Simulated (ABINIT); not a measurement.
A run of ABINIT 10.8.3 (patched build) is set up as follows.

File run.abi:

```
pp_dirpath "./"
pseudos "Rh.upf, Li.upf"

acell 2.6523004602 2.6523004602 4.32660441 Angstrom
rprim
     1.0000000000     0.0000000000     0.0000000000
    -0.5000000000     0.8660254038     0.0000000000
     0.0000000000     0.0000000000     1.0000000000
ntypat 2
znucl 45 3
natom 2
typat 1 2
xcart
     1.3261502302     0.7656531923     0.0000000000
     0.0000000000     0.0000000000     2.1633022050 Angstrom

ecut 40.0

kptopt 1
ngkpt 8 8 4
nshiftk 1
shiftk 0.0 0.0 0.0

ixc 7

nband 14
occopt 3
tsmear 0.05 eV

nstep 100
tolvrs 1.0e-10

iomode 3
prtwf 0
prtden 0
prteig 0
prtebands 0
```

Potentials or basis: PseudoDojo NC SR LDA v0.4.1 standard.

The run is started by

```console
$ mpirun --bind-to none -np 4 abinit run.abi > log 2>&1
```

Q: Predict the band gap on the k mesh.

A: None (metal or under the smearing width).

Caveat: the k mesh is coarse (spacing up to 0.36 Å⁻¹), so the values aren't converged.

Cost: the LDA single point behind this (2 atoms in its input) needed 6.6 s on 4 MPI ranks of Arm Neoverse V2. The host was shared with other jobs, which can slow a run.
